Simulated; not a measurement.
**LuP: one candidate of a structure search**

Where does this trial cell of LuP go when cell and atoms are let free?

Method: DFT PBE, scalar-relativistic, plane waves, PAW.

## 1. The starting structure

The structure is orthorhombic, space group Cmmm (No. 65). The conventional cell has a = 6.656 Å, b = 7.789 Å, c = 3.264 Å, α = 90.00°, β = 90.00°, γ = 90.00°. Around Lu (site symmetry 2mm) lie 1 Lu at 2.70 Å and 8 P at 3.06 to 3.07 Å. P (site symmetry m2m) is surrounded by 8 Lu at 3.06 to 3.07 Å.

Coordinates:

```
Lu P
1.0
     3.32815   -3.89440    0.00000
     3.32815    3.89440    0.00000
     0.00000    0.00000    3.26364
Lu P
2 2
Direct
  0.29704 0.29704 0.00000
  0.70296 0.70296 0.00000
  0.21654 0.78346 0.50000
  0.78346 0.21654 0.50000
```

The cell is invented: species swapped into a database cell of VIr (Cmmm, No. 65), with Lu on the V sites and P on the Ir sites. Lengths come from tabulated atomic sizes and are only a guess.

## 2. A first look at the guess

input.yaml reads:

```yaml
crystal:
  lattice:
    - [3.32815208, -3.89440197, 0.0]
    - [3.32815208, 3.89440197, 0.0]
    - [0.0, 0.0, 3.26363986]
  atoms:
    - { symbol: Lu, position: [0.29704483, 0.29704483, 0.0] }
    - { symbol: Lu, position: [0.70295517, 0.70295517, 0.0] }
    - { symbol: P, position: [0.21653873, 0.78346127, 0.5] }
    - { symbol: P, position: [0.78346127, 0.21653873, 0.5] }
basis:
  ecutwfc: 420
kpoints:
  mp_grid: { grid: [4, 4, 6] }
hamiltonian:
  xc: pbe
scf:
  occupations: { method: gaussian, width: 0.1 }
  lower_state_search: "off"
output:
  forces: true
  stress: true
  eigenvalues: true
```

The run is started by

```sh
> dft run input.yaml --threads 1 --pin off --max-ram 2048MiB --backend cpu --events-out ev --progress --plain --runs-dir out
```

The program printed (excerpt; [...] marks lines left out):

```text
[...]
SCF converged after 9 iterations
Free energy (F): -30978.337774 eV
[...]
E sigma→0 (E₀):  -30978.329986 eV
Entropy (-TS):   -0.015575 eV (-3.894 meV/atom)
Fermi energy:    13.292122 eV
[...]
--- Forces (eV/Å), atoms counted from 1 ---
  atom   1  Lu    -3.68747571     0.00000000     0.00000000
  atom   2  Lu     3.68747571     0.00000000     0.00000000
  atom   3  P      0.00000000    -0.22570304     0.00000000
  atom   4  P      0.00000000     0.22570304     0.00000000
[...]
--- Stress (GPa, compression-positive) ---
        7.579462       0.000000       0.000000
        0.000000     -18.147255       0.000000
        0.000000       0.000000      -4.640551
  P = ⅓ Tr σ = -5.0694 GPa (-50.694 kbar)
--- Band table (eV; the first three rows and the last of 28) ---
[...]
```

It took 3 s on 1 thread of Intel Xeon 6975P-C (Granite Rapids), shared host; peak memory 0.43 GiB.

Read-out: pressure -5.1 GPa, largest force 3.69 eV/Å, gap on this mesh none (metal). A guess like this is first relaxed loosely on the coarse mesh.

## 3. A loose first relaxation

input.yaml, as its differences from that of step 2:

```diff
@@ -23 +23,6 @@
   eigenvalues: true
+relax:
+  adjacent_minimum: "off"
+  f_tol: 0.04
+  max_steps: 70
+  cell: { stress_tol: 0.4 }
```

The run is started by

```sh
> dft run input.yaml --threads 1 --pin off --max-ram 2048MiB --backend cpu --events-out ev --progress --plain --runs-dir out
```

The program printed:

```text
Warning: RAYON_NUM_THREADS=1 ignored (pool sized by the plan → 1); use --threads N
Engine: dft, x86_64-unknown-linux-gnu
Pseudopotentials: kind: paw
Pseudopotential: Lu, paw, valence charge 25, recommended cutoff 420 eV (normal), Lu.paw
Pseudopotential: P, paw, valence charge 5, recommended cutoff 420 eV (normal), P.paw
Functional definition: PBE
  parameter kappa = 0.804
  parameter beta = 0.06672455060314922
  exchange = pbe_x(kappa = kappa, mu = beta*pi^2/3)
  correlation = pbe_c(beta = beta)
Crystal: 4 atoms, lattice volume = 84.601 Å³
Basis set: ecut = 420 eV, 1653 PW (Γ), exchange–correlation on 72×72×48 points (8 copies of the dense FFT grid, shifted against one another)
Bands: 36, of which v1, the nominal top of the filled ones, is band 30 counted from 1 (29 counted from 0)
Symmetry: 8 space group operations
Space group: Cmmm (ITA 65), of the structure as read, at distance tolerance 4.4e-5 Å
k-points: 28 of 96
Non-local potential: Lu, projectors of the file, l = 0: 3, l = 1: 2, l = 2: 2, l = 3: 3
Non-local potential: P, projectors of the file, l = 0: 2, l = 1: 2, l = 2: 2
PAW form: soft (Blöchl's): semilocal exchange-correlation on the pseudo side does not see the compensation charge
PAW one-centre angular grid: Lu, 590 points (default); XC on 64 Gauss nodes
PAW one-centre angular grid: P, 110 points (default); XC on 64 Gauss nodes
Initial density: superposition of atomic densities (neutral atoms: chi_scale 0, normalization atom), corrected by the library's trained network
Initial wavefunctions: pseudopotential atomic-orbital guess
Functional: x = pbe(κ = 0.804, μ = 0.2195149727645171), c = pbe(β = 0.06672455060314922)
SCF iter   1: F=—  HF=-30978.348603 eV  |F-HF|=—  |Δ(HF+E_count)|=         —  Δρ=4.02e-3  dr2=4.02e-2  ethr=1.77e-3  ⟨swp⟩=7.8  Hψ=5072  notcnv=0
preconditioner: auto → Kerker (q_TF=auto, 2.576 Å⁻¹)  [metal: Δε(μ)=0.059 eV  Ē_g=11.902 eV  σ=0.100 eV  W_gap=0.32  n_scr=26 (ndim 8)  ℏωp=30.2 eV  f_vac=0.000  D(μ)=3.00/eV (n_scr^D=26)]
SCF iter   2: F=—  HF=-30978.341511 eV  |F-HF|=—  |Δ(HF+E_count)|=   7.09e-3  Δρ=2.62e-3  dr2=1.88e-2  ethr=6.70e-5  ⟨swp⟩=2.2  Hψ=2164  notcnv=0  defer=2
SCF iter   3: F=—  HF=-30978.338849 eV  |F-HF|=—  |Δ(HF+E_count)|=   2.66e-3  Δρ=1.03e-3  dr2=7.86e-4  ethr=3.14e-5  ⟨swp⟩=2.6  Hψ=1736  notcnv=0  defer=2
SCF iter   4: F=—  HF=-30978.337847 eV  |F-HF|=—  |Δ(HF+E_count)|=   1.00e-3  Δρ=6.94e-4  dr2=3.04e-4  ethr=1.31e-6  ⟨swp⟩=3.0  Hψ=2288  notcnv=0  defer=2
SCF iter   5: F=—  HF=-30978.337791 eV  |F-HF|=—  |Δ(HF+E_count)|=   5.61e-5  Δρ=1.91e-4  dr2=7.73e-5  ethr=5.07e-7  ⟨swp⟩=2.0  Hψ=1767  notcnv=0  defer=2
SCF iter   6: F=—  HF=-30978.337774 eV  |F-HF|=—  |Δ(HF+E_count)|=   1.62e-5  Δρ=1.13e-4  dr2=1.17e-5  ethr=1.29e-7  ⟨swp⟩=2.1  Hψ=1800  notcnv=0  defer=2
SCF iter   7: F=—  HF=-30978.337774 eV  |F-HF|=—  |Δ(HF+E_count)|=   7.92e-7  Δρ=4.79e-5  dr2=1.13e-6  ethr=1.95e-8  ⟨swp⟩=2.1  Hψ=1817  notcnv=0  defer=2
SCF iter   8: F=—  HF=-30978.337774 eV  |F-HF|=—  |Δ(HF+E_count)|=   2.19e-8  Δρ=1.31e-5  dr2=1.63e-7  ethr=1.88e-9  ⟨swp⟩=3.0  Hψ=2276  notcnv=0  defer=2
SCF iter   9: F=-30978.337774 eV  HF=-30978.337774 eV  |F-HF|=7.97e-9  |Δ(HF+E_count)|=   3.94e-8  Δρ=4.83e-6  dr2=1.73e-8  ethr=1.67e-10  ⟨swp⟩=13.0  Hψ=6667  notcnv=0
SCF 1 converged in 9 iterations: F = -30978.337774 eV  dr2 = 1.73e-8
relax step   1: F+E_penalty+E_count = -30978.33777362 eV  Δ(F+E_penalty+E_count) = +0.000e0 eV  max|allowed force component| = 3.687e0 eV/Å  Δτ_max = 0.0000 Å  P = -5.069 GPa  Ω = 84.601 Å³  (9 SCF iters, dr2 threshold 1.00e-7 eV, accepted)
Crystal: 4 atoms, lattice volume = 81.594 Å³
Basis set: ecut = 420 eV, 1597 PW (Γ), exchange–correlation on 72×72×48 points (8 copies of the dense FFT grid, shifted against one another)
Initial density: handed on by an earlier stage of this run
Initial wavefunctions: those handed on with the density
iter 1 solved again at ethr=1.18e-3 eV; its pass at ethr=3.10e-3 eV (dr2=7.09e-1 eV) is discarded
SCF iter   1: F=—  HF=-30979.755140 eV  |F-HF|=—  |Δ(HF+E_count)|=         —  Δρ=1.66e-2  dr2=7.07e-1  ethr=1.18e-3  ⟨swp⟩=1.9  Hψ=8162  notcnv=0
preconditioner: auto → Kerker (q_TF=auto, 2.592 Å⁻¹)  [metal: Δε(μ)=0.049 eV  Ē_g=12.039 eV  σ=0.100 eV  W_gap=0.27  n_scr=26 (ndim 8)  ℏωp=30.8 eV  f_vac=0.000  D(μ)=2.96/eV (n_scr^D=26)]
SCF iter   2: F=—  HF=-30979.646624 eV  |F-HF|=—  |Δ(HF+E_count)|=   1.09e-1  Δρ=1.08e-2  dr2=3.55e-1  ethr=1.18e-3  ⟨swp⟩=2.4  Hψ=1192  notcnv=0
SCF iter   3: F=—  HF=-30979.600897 eV  |F-HF|=—  |Δ(HF+E_count)|=   4.57e-2  Δρ=6.70e-3  dr2=4.98e-2  ethr=5.91e-4  ⟨swp⟩=4.7  Hψ=2322  notcnv=0  defer=1
SCF iter   4: F=—  HF=-30979.592042 eV  |F-HF|=—  |Δ(HF+E_count)|=   8.86e-3  Δρ=2.54e-3  dr2=4.01e-3  ethr=8.31e-5  ⟨swp⟩=3.7  Hψ=3086  notcnv=0  defer=25
SCF iter   5: F=—  HF=-30979.589352 eV  |F-HF|=—  |Δ(HF+E_count)|=   2.69e-3  Δρ=1.82e-3  dr2=6.92e-3  ethr=6.69e-6  ⟨swp⟩=3.9  Hψ=2961  notcnv=0  defer=26
SCF iter   6: F=—  HF=-30979.587795 eV  |F-HF|=—  |Δ(HF+E_count)|=   1.56e-3  Δρ=7.68e-4  dr2=1.14e-3  ethr=6.69e-6  ⟨swp⟩=2.1  Hψ=1743  notcnv=0  defer=25
SCF iter   7: F=—  HF=-30979.587592 eV  |F-HF|=—  |Δ(HF+E_count)|=   2.03e-4  Δρ=1.83e-4  dr2=4.52e-5  ethr=1.90e-6  ⟨swp⟩=3.3  Hψ=2564  notcnv=0  defer=25
SCF iter   8: F=—  HF=-30979.587576 eV  |F-HF|=—  |Δ(HF+E_count)|=   1.59e-5  Δρ=9.82e-5  dr2=6.31e-6  ethr=7.53e-8  ⟨swp⟩=2.3  Hψ=1723  notcnv=0  defer=25
SCF iter   9: F=—  HF=-30979.587575 eV  |F-HF|=—  |Δ(HF+E_count)|=   1.42e-6  Δρ=3.37e-5  dr2=8.75e-7  ethr=1.05e-8  ⟨swp⟩=3.2  Hψ=2479  notcnv=0  defer=25
SCF iter  10: F=-30979.587574 eV  HF=-30979.587575 eV  |F-HF|=1.67e-7  |Δ(HF+E_count)|=   3.48e-8  Δρ=1.49e-5  dr2=2.09e-7  ethr=6.67e-10  ⟨swp⟩=14.0  Hψ=7197  notcnv=0
the search or the solves at the SCF's close seem to have found levels that the self-consistency loop had missed (the run counts 2). By its estimate they hold under 1e-12 electrons; where the run keeps them, the occupations were computed again with them
SCF 2 converged in 10 iterations: F = -30979.587574 eV  dr2 = 2.09e-7
relax step   2: F+E_penalty+E_count = -30979.58757443 eV  Δ(F+E_penalty+E_count) = -1.250e0 eV  max|allowed force component| = 9.927e-1 eV/Å  Δτ_max = 0.1949 Å  P = -3.638 GPa  Ω = 81.594 Å³  energy of the carried Pulay correction = +8.715e-4 eV  (10 SCF iters, dr2 threshold 4.00e-7 eV, accepted)
Crystal: 4 atoms, lattice volume = 79.153 Å³
Basis set: ecut = 420 eV, 1567 PW (Γ), exchange–correlation on 72×72×48 points (8 copies of the dense FFT grid, shifted against one another)
iter 1 solved again at ethr=1.38e-4 eV; its pass at ethr=3.10e-3 eV (dr2=8.27e-2 eV) is discarded
SCF iter   1: F=—  HF=-30979.996919 eV  |F-HF|=—  |Δ(HF+E_count)|=         —  Δρ=7.82e-3  dr2=8.07e-2  ethr=1.38e-4  ⟨swp⟩=2.1  Hψ=8314  notcnv=0
preconditioner: auto → Kerker (q_TF=auto, 2.605 Å⁻¹)  [metal: Δε(μ)=0.018 eV  Ē_g=12.006 eV  σ=0.100 eV  W_gap=0.10  n_scr=22 (ndim 8)  ℏωp=31.2 eV  f_vac=0.000  D(μ)=2.30/eV (n_scr^D=10)]
SCF iter   2: F=—  HF=-30979.983980 eV  |F-HF|=—  |Δ(HF+E_count)|=   1.29e-2  Δρ=5.00e-3  dr2=3.66e-2  ethr=1.35e-4  ⟨swp⟩=1.4  Hψ=1052  notcnv=0
SCF iter   3: F=—  HF=-30979.979022 eV  |F-HF|=—  |Δ(HF+E_count)|=   4.96e-3  Δρ=1.55e-3  dr2=3.06e-3  ethr=6.10e-5  ⟨swp⟩=2.3  Hψ=1708  notcnv=0
SCF iter   4: F=—  HF=-30979.978249 eV  |F-HF|=—  |Δ(HF+E_count)|=   7.73e-4  Δρ=1.06e-3  dr2=1.30e-3  ethr=5.10e-6  ⟨swp⟩=3.8  Hψ=2918  notcnv=0
SCF iter   5: F=—  HF=-30979.978136 eV  |F-HF|=—  |Δ(HF+E_count)|=   1.13e-4  Δρ=7.29e-4  dr2=7.54e-4  ethr=2.16e-6  ⟨swp⟩=3.1  Hψ=2426  notcnv=0
SCF iter   6: F=—  HF=-30979.977927 eV  |F-HF|=—  |Δ(HF+E_count)|=   2.09e-4  Δρ=3.62e-4  dr2=1.72e-4  ethr=1.26e-6  ⟨swp⟩=2.2  Hψ=1814  notcnv=0  defer=1
SCF iter   7: F=—  HF=-30979.977892 eV  |F-HF|=—  |Δ(HF+E_count)|=   3.51e-5  Δρ=8.77e-5  dr2=1.27e-5  ethr=2.87e-7  ⟨swp⟩=2.9  Hψ=2371  notcnv=0  defer=1
SCF iter   8: F=—  HF=-30979.977889 eV  |F-HF|=—  |Δ(HF+E_count)|=   3.09e-6  Δρ=2.28e-5  dr2=7.34e-7  ethr=2.11e-8  ⟨swp⟩=2.5  Hψ=1882  notcnv=0  defer=1
SCF iter   9: F=-30979.977889 eV  HF=-30979.977889 eV  |F-HF|=6.00e-8  |Δ(HF+E_count)|=   1.28e-7  Δρ=7.60e-6  dr2=8.44e-8  ethr=6.67e-10  ⟨swp⟩=13.4  Hψ=7511  notcnv=0
SCF 3 converged in 9 iterations: F = -30979.977889 eV  dr2 = 8.44e-8
relax step   3: F+E_penalty+E_count = -30979.97788902 eV  Δ(F+E_penalty+E_count) = -3.903e-1 eV  max|allowed force component| = 6.282e-1 eV/Å  Δτ_max = 0.0877 Å  P = -1.206 GPa  Ω = 79.153 Å³  energy of the carried Pulay correction = +1.602e-3 eV  (9 SCF iters, dr2 threshold 4.00e-7 eV, accepted)
[... 14 lines left out ...]
relax step   4: F+E_penalty+E_count = -30980.06525540 eV  Δ(F+E_penalty+E_count) = -8.737e-2 eV  max|allowed force component| = 4.728e-1 eV/Å  Δτ_max = 0.1951 Å  P = +2.016 GPa  Ω = 76.989 Å³  energy of the carried Pulay correction = +2.269e-3 eV  (9 SCF iters, dr2 threshold 4.00e-7 eV, accepted)
[... 15 lines left out ...]
relax step   5: F+E_penalty+E_count = -30980.13562309 eV  Δ(F+E_penalty+E_count) = -7.037e-2 eV  max|allowed force component| = 6.122e-3 eV/Å  Δτ_max = 0.0560 Å  P = +0.219 GPa  Ω = 78.160 Å³  energy of the carried Pulay correction = +1.906e-3 eV  (9 SCF iters, dr2 threshold 4.00e-7 eV, accepted)
[... 8 lines left out ...]
relax step   6: F+E_penalty+E_count = -30980.13599036 eV  Δ(F+E_penalty+E_count) = -3.673e-4 eV  max|allowed force component| = 4.155e-3 eV/Å  Δτ_max = 0.0017 Å  P = -0.045 GPa  Ω = 78.364 Å³  energy of the carried Pulay correction = +1.843e-3 eV  (4 SCF iters, dr2 threshold 4.00e-7 eV, accepted)
Initial wavefunctions: pseudopotential atomic-orbital guess (no wavefunctions were taken with the density)
iter 1 solved again at ethr=6.07e-8 eV; its pass at ethr=3.10e-3 eV (dr2=3.64e-5 eV) is discarded
SCF iter   1: F=—  HF=-30980.135367 eV  |F-HF|=—  |Δ(HF+E_count)|=         —  Δρ=9.41e-5  dr2=1.17e-6  ethr=6.07e-8  ⟨swp⟩=5.4  Hψ=9258  notcnv=0
preconditioner: auto → Kerker (q_TF=auto, 2.610 Å⁻¹)  [metal: Δε(μ)=0.117 eV  Ē_g=12.051 eV  σ=0.100 eV  W_gap=0.47  n_scr=22 (ndim 8)  ℏωp=31.4 eV  f_vac=0.000  D(μ)=1.64/eV (n_scr^D=10)]
SCF iter   2: F=—  HF=-30980.135381 eV  |F-HF|=—  |Δ(HF+E_count)|=   1.38e-5  Δρ=5.71e-5  dr2=7.22e-7  ethr=1.95e-9  ⟨swp⟩=2.5  Hψ=2134  notcnv=0
SCF iter   3: F=—  HF=-30980.135383 eV  |F-HF|=—  |Δ(HF+E_count)|=   2.55e-6  Δρ=1.59e-5  dr2=4.51e-8  ethr=1.20e-9  ⟨swp⟩=3.4  Hψ=2528  notcnv=0
SCF iter   4: F=—  HF=-30980.135384 eV  |F-HF|=—  |Δ(HF+E_count)|=   6.49e-8  Δρ=6.23e-6  dr2=1.79e-8  ethr=7.51e-11  ⟨swp⟩=3.2  Hψ=2562  notcnv=0
SCF iter   5: F=-30980.135384 eV  HF=-30980.135384 eV  |F-HF|=2.40e-10  |Δ(HF+E_count)|=   7.64e-9  Δρ=1.63e-6  dr2=2.13e-9  ethr=4.27e-12  ⟨swp⟩=6.9  Hψ=6929  notcnv=0
SCF 7 converged in 5 iterations: F = -30980.135384 eV  dr2 = 2.13e-9
relax step   7: F+E_penalty+E_count = -30980.13538352 eV  Δ(F+E_penalty+E_count) = +6.068e-4 eV  max|allowed force component| = 3.731e-3 eV/Å  Δτ_max = 0.0000 Å  P = -0.054 GPa  Ω = 78.364 Å³  stress off target by 2.01e-1 GPa  SCF on the basis re-selected at this cell (its energy is not comparable with the rows above)  (5 SCF iters)
basis re-selected at this cell: Δ(F+E_penalty+E_count) = +6.068e-4 eV, ΔP = -0.009 GPa vs the last step (what re-selecting the basis moved, of the pressure what is left beyond the Pulay correction that the steps carried, after the strain that the cell walked since its last selection, with what the two solves' SCF thresholds leave and, on support functions, any second-order correction that the steps lacked; it is no measure of the basis error at this ecutwfc). This SCF's stress stands 2.01e-1 GPa from its target on what of the cell is left free (relax.cell.stress_tol is 4.00e-1 GPa) and its largest allowed force component is 3.73e-3 eV/Å (relax.f_tol is 4.00e-2 eV/Å): within both
SCF converged after 5 iterations
Free energy (F): -30980.135384 eV
Harris-Foulkes:  -30980.135384 eV  (|F-HF|=2.40e-10)
Internal energy: -30980.127160 eV  (E = F + TS)
E sigma→0 (E₀):  -30980.131272 eV
Entropy (-TS):   -0.008224 eV (-2.056 meV/atom)
Fermi energy:    14.387627 eV
--- Per-component energies (eV) ---
  E_band       = 97.826283
  E_kinetic    = 980.828850
  E_local      = -13983.341177  (includes V_loc(G=0)·N_el)
  E_nonlocal   = 1218.952317
  E_hartree    = 5915.870468
  E_xc         = -562.557494
  E_vxc        = -642.464748  (∫ρ·V_xc dr)
  E_paw        = -15885.970951  (= ΣΔE_a)
  E_vpaw       = 692.113207  (= ΣTr[D̂ρ^β])
  E_aug_tail   = 0.000071  (compensation charges beyond the density's cutoff)
  E_ewald      = -8663.909244
  E_smearing   = -0.008224  (= −TS)
  E_closure    = 0.000000  (closes the sum)
  Σ components = -30980.135384   (vs F -30980.135384, Δ=0.00e0)
--- Forces (eV/Å), atoms counted from 1 ---
  atom   1  Lu    -0.00373075     0.00000000     0.00000000
  atom   2  Lu     0.00373075     0.00000000     0.00000000
  atom   3  P      0.00000000    -0.00223158     0.00000000
  atom   4  P      0.00000000     0.00223158     0.00000000
  max |Σ_I F_I| component: 4.34e-19 eV/Å
--- Stress (GPa, compression-positive) ---
        0.026208       0.000000       0.000000
        0.000000       0.011507       0.000000
        0.000000       0.000000      -0.200766
  P = ⅓ Tr σ = -0.0544 GPa (-0.544 kbar)
--- Band table (eV; the first three rows and the last of 28) ---
  k-point 0: bands = ["-41.9641", "-41.9442", "-12.7921", "-12.7919", "-12.5454", "-12.5453", "-12.4868", "-12.4378", "2.4161", "4.4527", "9.1910", "9.1911", "9.2481", "9.2481", "9.2634", "9.2641", "9.2738", "9.2738", "9.2800", "9.2897", "9.2897", "9.3139", "9.3215", "9.3215", "10.8787", "10.8793", "12.9191", "13.5000", "13.5507", "14.2694", "14.2709", "15.0893", "16.1421", "17.1904", "17.1908", "17.8402"]
  k-point 1: bands = ["-41.9591", "-41.9392", "-12.7763", "-12.7761", "-12.6075", "-12.5469", "-12.5337", "-12.5336", "2.8019", "4.7492", "9.2051", "9.2051", "9.2367", "9.2640", "9.2640", "9.2659", "9.2685", "9.2774", "9.2774", "9.2911", "9.2911", "9.2972", "9.3085", "9.3187", "10.6316", "10.6320", "12.1189", "13.7897", "13.8003", "13.8283", "14.0019", "14.0034", "15.4522", "17.3191", "17.3193", "18.8467"]
  k-point 2: bands = ["-41.9489", "-41.9293", "-12.8403", "-12.7589", "-12.7445", "-12.7443", "-12.5102", "-12.5101", "3.7934", "5.5351", "9.1257", "9.2471", "9.2479", "9.2479", "9.2623", "9.2831", "9.2832", "9.2900", "9.2972", "9.2972", "9.2977", "9.3015", "9.3015", "9.3130", "9.6730", "10.1409", "10.1411", "11.1559", "13.4803", "13.4820", "14.5223", "16.2171", "17.7091", "17.7093", "17.8076", "19.2807"]
  k-point 27: bands = ["-41.9340", "-41.9340", "-12.9026", "-12.9026", "-12.7681", "-12.7679", "-12.4730", "-12.4730", "4.7771", "4.7776", "9.1870", "9.1870", "9.1997", "9.1997", "9.2448", "9.2448", "9.2714", "9.2714", "9.2782", "9.2783", "9.3218", "9.3218", "9.3302", "9.3302", "10.8058", "10.8063", "11.1557", "11.1558", "13.2244", "13.2250", "15.5716", "15.5727", "16.3644", "16.3654", "16.6117", "16.6132"]
--- Relaxed structure (6 steps of the walk, 6 accepted, 1 SCFs on fresh bases) ---
  F+E_penalty+E_count = -30980.13538352 eV   max|allowed force component| = 3.731e-3 eV/Å   (the final SCF, on the basis selected at the relaxed cell)
  cell:  # Å, volume = 78.3637 Å³
    - [3.4572693717152556, -3.4576258660194354, 0.0]
    - [3.4572693717152556, 3.4576258660194354, 0.0]
    - [0.0, 0.0, 3.277734794219632]
  atoms:
    - { symbol: Lu, position: [0.250094415852543, 0.250094415852543, 0.0] }
    - { symbol: Lu, position: [0.7499055841474571, 0.7499055841474571, 0.0] }
    - { symbol: P, position: [0.24990993005412943, 0.7500900699458708, 0.5] }
    - { symbol: P, position: [0.7500900699458708, 0.24990993005412943, 0.5] }
```

Run time: 23 s. Hardware: 1 thread of Intel Xeon 6975P-C (Granite Rapids), shared host; peak memory 0.46 GiB.

The steps of the relaxation:

| step | E - E(step 1) (eV/cell) | largest force component (eV/Å) | pressure (GPa) | volume (Å³) |
| --- | --- | --- | --- | --- |
| 1 | 0.0000 | 3.6875 | -5.07 | 84.60 |
| 2 | -1.2498 | 0.9927 | -3.64 | 81.59 |
| 3 | -1.6401 | 0.6282 | -1.21 | 79.15 |
| 4 | -1.7275 | 0.4728 | 2.02 | 76.99 |
| 5 | -1.7978 | 0.0061 | 0.22 | 78.16 |
| 6 | -1.7982 | 0.0042 | -0.05 | 78.36 |
| 7 | -1.7976 | 0.0037 | -0.05 | 78.36 |

Step 1 is the start. Step 7 repeats the geometry before it on a plane-wave basis chosen anew for that cell, so its energy need not be comparable with the rows above.

Lengths and angles in the start's conventional setting:

|  | before | after | change |
| --- | --- | --- | --- |
| a (Å) | 6.656 | 6.915 | +3.9 % |
| b (Å) | 7.789 | 6.915 | -11.2 % |
| c (Å) | 3.264 | 3.278 | +0.4 % |
| volume (Å³/atom) | 21.15 | 19.59 | -7.4 % |
| shortest distance (Å) | 2.702 | 2.943 | +8.9 % |
| space group (0.01 Å) | Cmmm | P4/mmm | changed |

The run keeps the 8 symmetry operations of the start, so it could not have lowered the symmetry.

[end of part 1 of 2]
